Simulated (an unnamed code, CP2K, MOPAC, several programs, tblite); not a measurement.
**Many methods on one cell: PbSO3 (P2_1/m)**

A 10-atom cell of PbSO3 started from a crystallographic database, relaxed with r2SCAN+rVV10 in the unnamed code, was computed with several methods. Space group P2_1/m (No. 11), monoclinic; conventional cell a = 4.489 Å, b = 5.311 Å, c = 6.275 Å, β = 105.5°, 14.42 Å³ an atom. Pb is surrounded by 9 O at 2.57–2.86 Å; S is surrounded by 3 O at 1.53–1.54 Å; O is surrounded by 1 S at 1.53 Å and 3 Pb at 2.69–2.86 Å; O is surrounded by 1 S at 1.54 Å and 3 Pb at 2.57–2.81 Å. No spin polarisation and no zero-point or thermal motion.

```cif
data_structure
_symmetry_space_group_name_H-M 'P2_1/m'
_symmetry_Int_Tables_number 11
_cell_length_a 4.4891
_cell_length_b 5.3108
_cell_length_c 6.2748
_cell_angle_alpha 90.000
_cell_angle_beta 105.490
_cell_angle_gamma 90.000
_cell_volume 144.16
loop_
_atom_site_label
_atom_site_type_symbol
_atom_site_symmetry_multiplicity
_atom_site_Wyckoff_symbol
_atom_site_fract_x
_atom_site_fract_y
_atom_site_fract_z
_atom_site_occupancy
Pb1 Pb 2 e 0.64863 0.25000 0.27656 1
S1 S 2 e 0.08684 0.75000 0.17284 1
O1 O 2 e 0.73498 0.75000 0.13499 1
O2 O 4 f 0.19836 0.52281 0.32556 1
```

Gaps and times are for a single point on this cell; volume and bulk modulus come from each method's own relaxation or energy curve at fixed shape, which is too stiff where a cell has free coordinates or axes. Times are rough, from shared hosts (Arm Neoverse N1), and each method has its own mesh and cell size. A double dagger marks a value from a curve with shape and coordinates held. PM6 (MOPAC), PM7 (MOPAC), GFN1-xTB (tblite), GFN2-xTB (tblite) treat a cluster of cells at its zone centre, which samples few k points: where these miss a band edge, the gap comes out too large for that reason alone. Gaps from k meshes are read at a limited set of points (mesh, symmetry points, PBE's band edges), so each method's own least gap may be somewhat smaller. xTB and the PM methods were fitted mostly to molecules, and can miss a solid's gap by electronvolts. Minimal bases can be far off for gaps. 

```tsv
method	kind	gap (eV)	own volume (Å³/atom)	bulk modulus (GPa)	atoms computed	processor time
GFN1-xTB (tblite)	tight binding	4.01	–	–	80	–
light PBE (260 eV, its own mesh)	light plane-wave	3.35 d	–	–	10	4.8 s
GFN2-xTB (tblite)	tight binding	3.52	–	–	80	–
PM7 (MOPAC)	semi-empirical	7.29	–	–	80	–
PM6 (MOPAC)	semi-empirical	6.30	–	–	80	–
PBE/SZV (CP2K)	small basis	2.44 d	–	–	10	–
PBE	semilocal	3.39 d	–	–	10	48 s
PBE/DZVP (CP2K)	small basis	3.26 d	15.30‡	–	10	–
r2SCAN	semilocal	3.83 d	–	–	10	2 min
```

Against r2SCAN (3.83 eV) the nearest gap at the points sampled is that of GFN1-xTB (tblite) (+0.17 eV) and the farthest that of PM7 (MOPAC) (+3.46 eV). r2SCAN is only a yardstick of convenience: semilocal gaps usually lie below measured ones, which GLLB-SC and hybrids aim to mend.

Runs without a result: GLLB-SC (GPAW) (single point, out of time).

Spin-orbit coupling is left out; in compounds of Pb, Bi, Tl or Hg it can lower a gap by up to about 1 eV, split its edges or invert the bands.
